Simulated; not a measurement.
# C4H9AlFN: trial inputs and their diagnosis

Aim: try 3 inputs for C4H9AlFN as typed, read how each ends, and find what has to change.

The runs use an electronic-structure code, Gaussian basis; the settings change from run to run.

## (1) The geometry

An earlier PBE0-D4 in a triple-zeta def2 set relaxation fixed the geometry.

16 atoms, charge 0, spin multiplicity 1.

Atoms are counted from 1 here; the program's logs count them from 0.

Bond lengths: C1–C2 1.442 Å, C1–H8 1.091 Å, C1–H9 1.091 Å, C1–H10 1.091 Å, C2–N3 1.143 Å, N3–Al4 2.049 Å, Al4–C5 1.962 Å, Al4–C6 1.962 Å, Al4–F7 1.680 Å, C5–H11 1.096 Å, C5–H12 1.095 Å, C5–H13 1.095 Å, C6–H14 1.095 Å, C6–H15 1.096 Å, C6–H16 1.095 Å. Angles: C2–C1–H8 109.7°, C2–C1–H9 109.4°, C2–C1–H10 109.7°, H8–C1–H9 109.3°, H8–C1–H10 109.4°, H9–C1–H10 109.3°, C1–C2–N3 179.7°, C2–N3–Al4 177.9°, N3–Al4–C5 101.1°, N3–Al4–C6 101.1°, N3–Al4–F7 96.2°, C5–Al4–C6 121.2°, C5–Al4–F7 115.3°, C6–Al4–F7 115.3°, Al4–C5–H11 112.1°, Al4–C5–H12 111.2°, Al4–C5–H13 112.2°, H11–C5–H12 106.7° and more.

## (2) Try 1

File in.yaml:

```yaml
crystal:
  periodic: [false, false, false]
  atoms:
    - {symbol: C, position_ang: [2.299744, -0.153998, 2.425855]}
    - {symbol: C, position_ang: [1.379620, 0.030614, 1.331183]}
    - {symbol: N, position_ang: [0.653005, 0.180988, 0.462128]}
    - {symbol: Al, position_ang: [-0.610996, 0.509714, -1.117167]}
    - {symbol: C, position_ang: [-0.354633, -1.134286, -2.156096]}
    - {symbol: C, position_ang: [-2.298254, 0.868412, -0.183164]}
    - {symbol: F, position_ang: [0.185787, 1.865594, -1.708654]}
    - {symbol: H, position_ang: [2.790955, -1.123901, 2.334084]}
    - {symbol: H, position_ang: [3.052973, 0.635192, 2.404376]}
    - {symbol: H, position_ang: [1.758913, -0.110636, 3.372448]}
    - {symbol: H, position_ang: [-0.645459, -2.027817, -1.592767]}
    - {symbol: H, position_ang: [-0.962549, -1.125896, -3.067089]}
    - {symbol: H, position_ang: [0.685517, -1.265840, -2.471243]}
    - {symbol: H, position_ang: [-3.106125, 1.079976, -0.891761]}
    - {symbol: H, position_ang: [-2.625351, 0.014286, 0.420008]}
    - {symbol: H, position_ang: [-2.226049, 1.734899, 0.482062]}
basis:
  gaussian: {orbitals: 6-31G}
total_charge: -1
magnetization: {spin_polarized: true, initial_magnetization: 1}
hamiltonian: {xc: {name: HF}}
correlation: {method: mp2, frozen_orbitals: {C: 0}}
accuracy: high
```

On the command line:

```sh
$ dft run in.yaml --threads 4 --pin off --events-out ev --progress --plain --max-ram 11315MiB
```

Standard output:

```text
Functional definition: HF
  name "HF"
  cite "Fock, Z. Phys. 61, 126 (1930) doi:10.1007/BF01340294"
  parent pbe
  exchange = exact_x
  correlation = 0
Error: "frozen_orbitals" has no count for N
```

Run time: 0.05 s. Hardware: 4 threads of Arm Neoverse V2, shared host.

Diagnosis: Refused before any calculation. Frozen orbitals are typed for one element alone, and the program wants a count for each. It also asks for charge -1 and multiplicity 2, another species or state than the molecule above. Cure: leave frozen_orbitals out, or give every element a count that its core really has, and set charge and spin to those of the species named.

## (3) Try 2

File in.yaml:

```yaml
crystal:
  periodic: [false, false, false]
  atoms:
    - {symbol: C, position_ang: [2.012276, -0.115499, 2.122623]}
    - {symbol: C, position_ang: [1.034715, 0.026787, 1.164785]}
    - {symbol: N, position_ang: [0.489754, 0.158364, 0.404362]}
    - {symbol: Al, position_ang: [-0.458247, 0.382286, -0.837876]}
    - {symbol: C, position_ang: [-0.265974, -0.992500, -1.617072]}
    - {symbol: C, position_ang: [-2.010972, 0.759861, -0.160268]}
    - {symbol: F, position_ang: [0.139341, 1.399196, -1.281490]}
    - {symbol: H, position_ang: [2.093217, -0.842926, 1.750563]}
    - {symbol: H, position_ang: [2.289729, 0.476394, 1.803282]}
    - {symbol: H, position_ang: [1.539049, -0.082977, 2.950892]}
    - {symbol: H, position_ang: [-0.484094, -1.774340, -1.393671]}
    - {symbol: H, position_ang: [-0.721912, -0.844422, -2.300317]}
    - {symbol: H, position_ang: [0.599828, -1.107610, -1.853432]}
    - {symbol: H, position_ang: [-2.717859, 0.809982, -0.668821]}
    - {symbol: H, position_ang: [-2.297182, 0.012500, 0.315006]}
    - {symbol: H, position_ang: [-1.669537, 1.301174, 0.421804]}
basis:
  gaussian: {orbitals: def2-mTZVP, fitting: {mean_field: def2-universal-jkfit}}
total_charge: 1
magnetization: {spin_polarized: true, initial_magnetization: 1}
hamiltonian: {xc: {name: r2SCANh}, dispersion: d4, pseudopotentials: {relativity: none}}
```

Launched as before.

Standard output, shortened:

```text
Functional definition: r2SCANh
  name "r2SCANh"
  cite "Bursch, Neugebauer, Ehlert & Grimme, J. Chem. Phys. 156, 134105 (2022) doi:10.1063/5.0086040"
  cite "Furness, Kaplan, Ning, Perdew & Sun, J. Phys. Chem. Lett. 11, 8208 (2020) doi:10.1021/acs.jpclett.0c02405"
  cite "Furness, Kaplan, Ning, Perdew & Sun, J. Phys. Chem. Lett. 11, 9248 (2020) doi:10.1021/acs.jpclett.0c03077"
  parent r2scan
[...]
744 factors; integrals over basis functions are off by at most 1.6e0 eV
[...]
mean field -15058.34853215 eV, -553.3841016411 hartree, gradient 3.8e-5 eV, S^2 0.757256; 0 other end points of the search recorded, 0 dependent functions left out
reference -15058.34854821 eV, -553.3841022316 hartree; 31, 30 occupied and 132, 133 virtual orbitals, 744 factors
Total energy: -15058.44128260 eV, -553.3875101573 hartree
```

It took 9 s on 4 threads of Arm Neoverse V2, shared host.

What is wrong: The run converged, but a converged run isn't a right one. The geometry is squeezed well below its size. The shortest distance is 0.73 Å (C1–H9), against 1.09 Å in the relaxed molecule. It also asks for charge 1 and multiplicity 2, another species or state than the molecule above. Its coordinates are also moved off the relaxed structure. Its energy is no property of the relaxed molecule. To mend it, use the relaxed coordinates, and set charge and spin to those of the species named.

## (4) Try 3

File in.yaml:

```yaml
crystal:
  periodic: [false, false, false]
  atoms:
    - {symbol: C, position_ang: [2.299744, -0.153998, 2.425855]}
    - {symbol: C, position_ang: [1.379620, 0.030614, 1.331183]}
    - {symbol: N, position_ang: [0.653005, 0.180988, 0.462128]}
    - {symbol: Al, position_ang: [-0.610996, 0.509714, -1.117167]}
    - {symbol: C, position_ang: [-0.354633, -1.134286, -2.156096]}
    - {symbol: C, position_ang: [-2.298254, 0.868412, -0.183164]}
    - {symbol: F, position_ang: [0.185787, 1.865594, -1.708654]}
    - {symbol: H, position_ang: [2.790955, -1.123901, 2.334084]}
    - {symbol: H, position_ang: [3.052973, 0.635192, 2.404376]}
    - {symbol: H, position_ang: [1.758913, -0.110636, 3.372448]}
    - {symbol: H, position_ang: [-0.645459, -2.027817, -1.592767]}
    - {symbol: H, position_ang: [-0.962549, -1.125896, -3.067089]}
    - {symbol: H, position_ang: [0.685517, -1.265840, -2.471243]}
    - {symbol: H, position_ang: [-3.106125, 1.079976, -0.891761]}
    - {symbol: H, position_ang: [-2.625351, 0.014286, 0.420008]}
    - {symbol: H, position_ang: [-2.226049, 1.734899, 0.482062]}
basis:
  gaussian: {orbitals: def2-mTZVPP}
total_charge: 4
hamiltonian: {xc: {name: CAM-B3LYP}, dispersion: d4}
scf: {lower_state_search: light}
```

Launched as before.

Standard output, shortened:

```text
Functional definition: CAM-B3LYP
  name "CAM-B3LYP"
  cite "Yanai, Tew & Handy, Chem. Phys. Lett. 393, 51 (2004) doi:10.1016/j.cplett.2004.06.011"
  cite "Iikura, Tsuneda, Yanai & Hirao, J. Chem. Phys. 115, 3540 (2001) doi:10.1063/1.1383587"
  cite "Becke, Phys. Rev. A 38, 3098 (1988) doi:10.1103/PhysRevA.38.3098"
  cite "Lee, Yang & Parr, Phys. Rev. B 37, 785 (1988) doi:10.1103/PhysRevB.37.785"
  cite "Vosko, Wilk & Nusair, Can. J. Phys. 58, 1200 (1980) doi:10.1139/p80-159"
[...]
  # Exact exchange under (alpha + beta erf(omega r))/r, Becke's under what is left of 1/r.
[...]
1812 factors; their error is unknown
489 factors; integrals over basis functions are off by at most 1.3e-5 eV
[...]
mean field -15026.75697625 eV, -552.2231333754 hartree, gradient 2.5e-5 eV, S^2 0.000000; 6 other end points of the search recorded, 0 dependent functions left out
reference -15026.75712083 eV, -552.2231386887 hartree; 29, 29 occupied and 162, 162 virtual orbitals, 1812 factors
Total energy: -15026.94219321 eV, -552.2299399732 hartree
```

It took 16 s on 4 threads of Arm Neoverse V2, shared host.

Diagnosis: The run converged, but a converged run isn't a right one. The charge is far from anything that the molecule holds. It asks for charge +4; the species has 0. Its energy belongs to another ion. To mend it, type the charge that the molecule really has.

## (5) How the tries ended

```
try                  level      ended                                                                                    cause    time
  1              MP2/6-31G    refused  frozen orbitals are typed for one element alone, and the program wants a count for each  0.05 s
  2     r2SCANh/def2-mTZVP  converged                                             the geometry is squeezed well below its size     9 s
  3  CAM-B3LYP/def2-mTZVPP  converged                                  the charge is far from anything that the molecule holds    16 s
```

1 refused, 2 converged. A refusal costs next to no computing time. The dangerous case is the input that converges on a wrong geometry, charge, spin, basis or grid: often only a look at the input shows it.
